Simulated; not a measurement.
# AlGaHS (quartet): geometry optimisation

Aim: relax a generated start of AlGaHS (quartet) and see which bonds hold.

Program: an electronic-structure code, Gaussian basis. Level of theory: UKS PBE0/def2-TZVP. These are calculated values, not measurements.

## Step 1: Where the work starts

4 atoms, charge 0, spin multiplicity 4.

Atoms are counted from 1 here; the program's logs count them from 0.

Bond lengths: Al1–Ga2 2.583 Å, Al1–H4 1.581 Å, Ga2–S3 2.275 Å. Angles: Ga2–Al1–H4 166.3°, Al1–Ga2–S3 111.1°.

The start was built by rule and, where that kept it together, relaxed with GFN2-xTB. Sticks and bond lists go by distance. No spin-orbit coupling is included. 

## Step 2: Relaxation

in.yaml

```yaml
crystal:
  periodic: [false, false, false]
  atoms:
    - {symbol: Al, position_ang: [-1.763406, 1.442496, 0.003697]}
    - {symbol: Ga, position_ang: [-0.196947, -0.611043, -0.001848]}
    - {symbol: S, position_ang: [1.987458, 0.024010, 0.000665]}
    - {symbol: H, position_ang: [-2.397684, 2.890188, 0.007748]}
basis:
  gaussian: {orbitals: def2-TZVP}
magnetization: {spin_polarized: true, initial_magnetization: 3}
hamiltonian: {xc: pbe0}
relax: {f_tol: 0.004, max_steps: 80}
```

Run with:

```bash
dft run in.yaml --threads 1 --pin off --events-out ev --progress --plain --max-ram 2176MiB
```

The log of the run:

```text
Functional definition: PBE0
  name "PBE0"
  cite "Adamo & Barone, J. Chem. Phys. 110, 6158 (1999) doi:10.1063/1.478522"
  cite "Perdew, Burke & Ernzerhof, Phys. Rev. Lett. 77, 3865 (1996) doi:10.1103/PhysRevLett.77.3865"
  parent pbe
  parameter a = 0.25
  parameter kappa = 0.804
  parameter beta = 0.06672455060314922
  exchange = (1 - a)*pbe_x(kappa = kappa, mu = beta*pi^2/3) + a*exact_x
  correlation = pbe_c(beta = beta)
1007 factors; their error is unknown
mean field evaluation 1: about -69809.1273 eV, gradient 1.6e1 eV
mean field evaluation 2: about -69807.4032 eV, gradient 2.5e1 eV
mean field evaluation 4: about -69810.5114 eV, gradient 1.4e0 eV
mean field evaluation 8: about -69810.5455 eV, gradient 1.9e-1 eV
mean field evaluation 16: about -69810.7739 eV, gradient 2.2e-3 eV
mean field evaluation 32: about -69810.7739 eV, gradient 2.5e-9 eV
mean field -69810.77394903 eV, -2565.4986231849 hartree, gradient 1.1e-9 eV, S^2 3.764605; 4 other end points of the search recorded, 0 dependent functions left out
the calculation of the forces begins
reference -69810.77397768 eV, -2565.4986242375 hartree; 32, 29 occupied and 96, 99 virtual orbitals, 1007 factors
relax step   1: F+E_penalty+E_count = -69810.77394903 eV  Δ(F+E_penalty+E_count) = +0.000e0 eV  max|allowed force component| = 7.142e-1 eV/Å  Δτ_max = 0.0000 Å  (178 SCF iters, accepted)
these checks for a lower state are left out or cut short: starts, cluster_reference, orbital_swaps, neighbouring_geometries, increment
1007 factors; their error is unknown
mean field evaluation 64: about -69810.8614 eV, gradient 5.7e-6 eV
mean field -69810.86136852 eV, -2565.5018357918 hartree, gradient 5.7e-6 eV, S^2 3.763775; 0 other end points of the search recorded, 0 dependent functions left out
the calculation of the forces begins
reference -69810.86139681 eV, -2565.5018368315 hartree; 32, 29 occupied and 96, 99 virtual orbitals, 1007 factors
relax step   2: F+E_penalty+E_count = -69810.86136852 eV  Δ(F+E_penalty+E_count) = -8.742e-2 eV  max|allowed force component| = 2.867e-1 eV/Å  Δτ_max = 0.1658 Å  (55 SCF iters, accepted)
these checks for a lower state are left out or cut short: starts, cluster_reference, orbital_swaps, neighbouring_geometries, increment
1007 factors; their error is unknown
mean field -69810.90031232 eV, -2565.5032669501 hartree, gradient 2.9e-6 eV, S^2 3.765446; 0 other end points of the search recorded, 0 dependent functions left out
the calculation of the forces begins
reference -69810.90034099 eV, -2565.5032680037 hartree; 32, 29 occupied and 96, 99 virtual orbitals, 1007 factors
relax step   3: F+E_penalty+E_count = -69810.90031232 eV  Δ(F+E_penalty+E_count) = -3.894e-2 eV  max|allowed force component| = 2.624e-1 eV/Å  Δτ_max = 0.1150 Å  (56 SCF iters, accepted)
these checks for a lower state are left out or cut short: starts, cluster_reference, orbital_swaps, neighbouring_geometries, increment
1007 factors; their error is unknown
mean field -69810.96367891 eV, -2565.5055956293 hartree, gradient 1.4e-6 eV, S^2 3.767329; 0 other end points of the search recorded, 0 dependent functions left out
the calculation of the forces begins
reference -69810.96370837 eV, -2565.5055967120 hartree; 32, 29 occupied and 96, 99 virtual orbitals, 1007 factors
relax step   4: F+E_penalty+E_count = -69810.96367891 eV  Δ(F+E_penalty+E_count) = -6.337e-2 eV  max|allowed force component| = 3.657e-1 eV/Å  Δτ_max = 0.1951 Å  (61 SCF iters, accepted)
these checks for a lower state are left out or cut short: starts, cluster_reference, orbital_swaps, neighbouring_geometries, increment
1007 factors; their error is unknown
mean field evaluation 96: about -69811.0248 eV, gradient 2.2e-4 eV
mean field -69811.02481109 eV, -2565.5078421954 hartree, gradient 9.2e-6 eV, S^2 3.767524; 0 other end points of the search recorded, 0 dependent functions left out
the calculation of the forces begins
reference -69811.02484043 eV, -2565.5078432737 hartree; 32, 29 occupied and 96, 99 virtual orbitals, 1007 factors
relax step   5: F+E_penalty+E_count = -69811.02481109 eV  Δ(F+E_penalty+E_count) = -6.113e-2 eV  max|allowed force component| = 4.658e-1 eV/Å  Δτ_max = 0.1957 Å  (58 SCF iters, accepted)
these checks for a lower state are left out or cut short: starts, cluster_reference, orbital_swaps, neighbouring_geometries, increment
1007 factors; their error is unknown
mean field -69811.08466038 eV, -2565.5100416161 hartree, gradient 3.4e-6 eV, S^2 3.766103; 0 other end points of the search recorded, 0 dependent functions left out
the calculation of the forces begins
reference -69811.08469000 eV, -2565.5100427048 hartree; 32, 29 occupied and 96, 99 virtual orbitals, 1007 factors
relax step   6: F+E_penalty+E_count = -69811.08466038 eV  Δ(F+E_penalty+E_count) = -5.985e-2 eV  max|allowed force component| = 6.314e-1 eV/Å  Δτ_max = 0.1999 Å  (60 SCF iters, accepted)
these checks for a lower state are left out or cut short: starts, cluster_reference, orbital_swaps, neighbouring_geometries, increment
1007 factors; their error is unknown
mean field evaluation 128: about -69811.1229 eV, gradient 2.1e-5 eV
mean field -69811.15006777 eV, -2565.5124452933 hartree, gradient 9.2e-9 eV, S^2 3.763935; 1 other end points of the search recorded, 0 dependent functions left out
the calculation of the forces begins
reference -69811.15009722 eV, -2565.5124463758 hartree; 32, 29 occupied and 96, 99 virtual orbitals, 1007 factors
relax step   7: F+E_penalty+E_count = -69811.15006777 eV  Δ(F+E_penalty+E_count) = -6.541e-2 eV  max|allowed force component| = 5.960e-1 eV/Å  Δτ_max = 0.1949 Å  (201 SCF iters, accepted)
these checks for a lower state are left out or cut short: starts, cluster_reference, orbital_swaps, neighbouring_geometries, increment
1007 factors; their error is unknown
mean field evaluation 160: about -69811.1700 eV, gradient 9.7e-2 eV
mean field -69811.16997195 eV, -2565.5131767585 hartree, gradient 2.3e-6 eV, S^2 3.763807; 0 other end points of the search recorded, 0 dependent functions left out
the calculation of the forces begins
reference -69811.17000140 eV, -2565.5131778407 hartree; 32, 29 occupied and 96, 99 virtual orbitals, 1007 factors
relax step   8: F+E_penalty+E_count = -69811.16997195 eV  Δ(F+E_penalty+E_count) = -1.990e-2 eV  max|allowed force component| = 8.601e-2 eV/Å  Δτ_max = 0.0363 Å  (51 SCF iters, accepted)
these checks for a lower state are left out or cut short: starts, cluster_reference, orbital_swaps, neighbouring_geometries, increment
1007 factors; their error is unknown
mean field -69811.18244682 eV, -2565.5136352015 hartree, gradient 9.1e-6 eV, S^2 3.763364; 0 other end points of the search recorded, 0 dependent functions left out
the calculation of the forces begins
reference -69811.18247591 eV, -2565.5136362707 hartree; 32, 29 occupied and 96, 99 virtual orbitals, 1007 factors
relax step   9: F+E_penalty+E_count = -69811.18244682 eV  Δ(F+E_penalty+E_count) = -1.247e-2 eV  max|allowed force component| = 7.440e-2 eV/Å  Δτ_max = 0.0776 Å  (50 SCF iters, accepted)
these checks for a lower state are left out or cut short: starts, cluster_reference, orbital_swaps, neighbouring_geometries, increment
1007 factors; their error is unknown
mean field evaluation 192: about -69811.1867 eV, gradient 2.2e-5 eV
mean field -69811.18673786 eV, -2565.5137928944 hartree, gradient 2.0e-6 eV, S^2 3.763202; 0 other end points of the search recorded, 0 dependent functions left out
the calculation of the forces begins
reference -69811.18676674 eV, -2565.5137939556 hartree; 32, 29 occupied and 96, 99 virtual orbitals, 1007 factors
relax step  10: F+E_penalty+E_count = -69811.18673786 eV  Δ(F+E_penalty+E_count) = -4.291e-3 eV  max|allowed force component| = 7.762e-2 eV/Å  Δτ_max = 0.0368 Å  (51 SCF iters, accepted)
these checks for a lower state are left out or cut short: starts, cluster_reference, orbital_swaps, neighbouring_geometries, increment
1007 factors; their error is unknown
mean field -69811.19149880 eV, -2565.5139678556 hartree, gradient 3.9e-6 eV, S^2 3.762584; 0 other end points of the search recorded, 0 dependent functions left out
the calculation of the forces begins
reference -69811.19152726 eV, -2565.5139689016 hartree; 32, 29 occupied and 96, 99 virtual orbitals, 1007 factors
relax step  11: F+E_penalty+E_count = -69811.19149880 eV  Δ(F+E_penalty+E_count) = -4.761e-3 eV  max|allowed force component| = 1.372e-1 eV/Å  Δτ_max = 0.1330 Å  (51 SCF iters, accepted)
these checks for a lower state are left out or cut short: starts, cluster_reference, orbital_swaps, neighbouring_geometries, increment
1007 factors; their error is unknown
mean field -69811.19298108 eV, -2565.5140223285 hartree, gradient 3.2e-6 eV, S^2 3.762658; 0 other end points of the search recorded, 0 dependent functions left out
the calculation of the forces begins
reference -69811.19300952 eV, -2565.5140233736 hartree; 32, 29 occupied and 96, 99 virtual orbitals, 1007 factors
relax step  12: F+E_penalty+E_count = -69811.19298108 eV  Δ(F+E_penalty+E_count) = -1.482e-3 eV  max|allowed force component| = 2.487e-2 eV/Å  Δτ_max = 0.0212 Å  (51 SCF iters, accepted)
these checks for a lower state are left out or cut short: starts, cluster_reference, orbital_swaps, neighbouring_geometries, increment
1007 factors; their error is unknown
mean field evaluation 224: about -69811.1930 eV, gradient 2.1e-5 eV
mean field -69811.19302848 eV, -2565.5140240705 hartree, gradient 2.1e-6 eV, S^2 3.762631; 0 other end points of the search recorded, 0 dependent functions left out
the calculation of the forces begins
reference -69811.19305693 eV, -2565.5140251159 hartree; 32, 29 occupied and 96, 99 virtual orbitals, 1007 factors
relax step  13: F+E_penalty+E_count = -69811.19302848 eV  Δ(F+E_penalty+E_count) = -4.740e-5 eV  max|allowed force component| = 1.603e-2 eV/Å  Δτ_max = 0.0069 Å  (51 SCF iters, accepted)
these checks for a lower state are left out or cut short: starts, cluster_reference, orbital_swaps, neighbouring_geometries, increment
1007 factors; their error is unknown
mean field -69811.19305984 eV, -2565.5140252229 hartree, gradient 2.9e-6 eV, S^2 3.762627; 0 other end points of the search recorded, 0 dependent functions left out
the calculation of the forces begins
reference -69811.19308828 eV, -2565.5140262682 hartree; 32, 29 occupied and 96, 99 virtual orbitals, 1007 factors
relax step  14: F+E_penalty+E_count = -69811.19305984 eV  Δ(F+E_penalty+E_count) = -3.136e-5 eV  max|allowed force component| = 1.165e-3 eV/Å  Δτ_max = 0.0045 Å  (46 SCF iters, accepted)
1007 factors; their error is unknown
mean field evaluation 256: about -69811.1353 eV, gradient 2.2e-2 eV
mean field evaluation 288: about -69810.3348 eV, gradient 5.8e0 eV
mean field -69811.19305984 eV, -2565.5140252229 hartree, gradient 2.9e-6 eV, S^2 3.762627; 5 other end points of the search recorded, 0 dependent functions left out
the calculation of the forces begins
reference -69811.19308828 eV, -2565.5140262682 hartree; 32, 29 occupied and 96, 99 virtual orbitals, 1007 factors
Total energy: -69811.19308828 eV, -2565.5140262682 hartree
Atom 0 at    -1.401505     2.195867     0.006009 Å, force     0.000739    -0.001165    -0.000003 eV/Å
Atom 1 at     0.076186     0.319820     0.000959 Å, force    -0.000548     0.001134     0.000003 eV/Å
Atom 2 at     1.945734    -0.898327    -0.002047 Å, force    -0.000344     0.000092     0.000000 eV/Å
Atom 3 at    -2.990994     2.128291     0.005342 Å, force     0.000153    -0.000062    -0.000000 eV/Å
Dipole moment:    -0.012360     0.048691     0.000139 e Å
```

It took 3.7 min on 1 thread of Intel Xeon Platinum 8488C, shared host; peak memory 0.57 GiB.

Relaxation path:

```
step  energy from step 1 (eV)  largest force component (eV/Å)
   1                   0.0000                          0.7142
   2                  -0.0874                          0.2867
   3                  -0.1264                          0.2624
   4                  -0.1897                          0.3657
   5                  -0.2509                          0.4658
   6                  -0.3107                          0.6314
   7                  -0.3761                          0.5960
   8                  -0.3960                          0.0860
   9                  -0.4085                          0.0744
  10                  -0.4128                          0.0776
  11                  -0.4175                          0.1372
  12                  -0.4190                          0.0249
  13                  -0.4191                          0.0160
  14                  -0.4191                          0.0012
```

Bonds that changed most:

```
   bond  before (Å)  after (Å)  change (Å)
Al1–Ga2       2.583      2.388      -0.195
 Ga2–S3       2.275      2.231      -0.043
 Al1–H4       1.581      1.591      +0.010
```

Mulliken charges at the end point, from the report:

```
atom  value (e)
 Al1       0.09
 Ga2       0.16
  S3      -0.18
  H4      -0.06
```

At the end: Bond lengths: Al1–Ga2 2.388 Å, Al1–H4 1.591 Å, Ga2–S3 2.231 Å. Angles: Ga2–Al1–H4 125.8°, Al1–Ga2–S3 161.3°.

## Step 3: Summary of results

| quantity | value |
| --- | --- |
| steps | 14 |
| energy gained | 0.419 eV |
| shift from the start (rms) | 0.759 Å |
| total energy | -69811.1931 eV |
| dipole moment | 0.24 D |
| ⟨S²⟩ | 3.763 |

The bonds of the start are those of the end. Al1–Ga2 went from 2.583 to 2.388 Å. No vibrations were run, so this is a stationary point, not a proven minimum, and this spin need not be the ground state's.
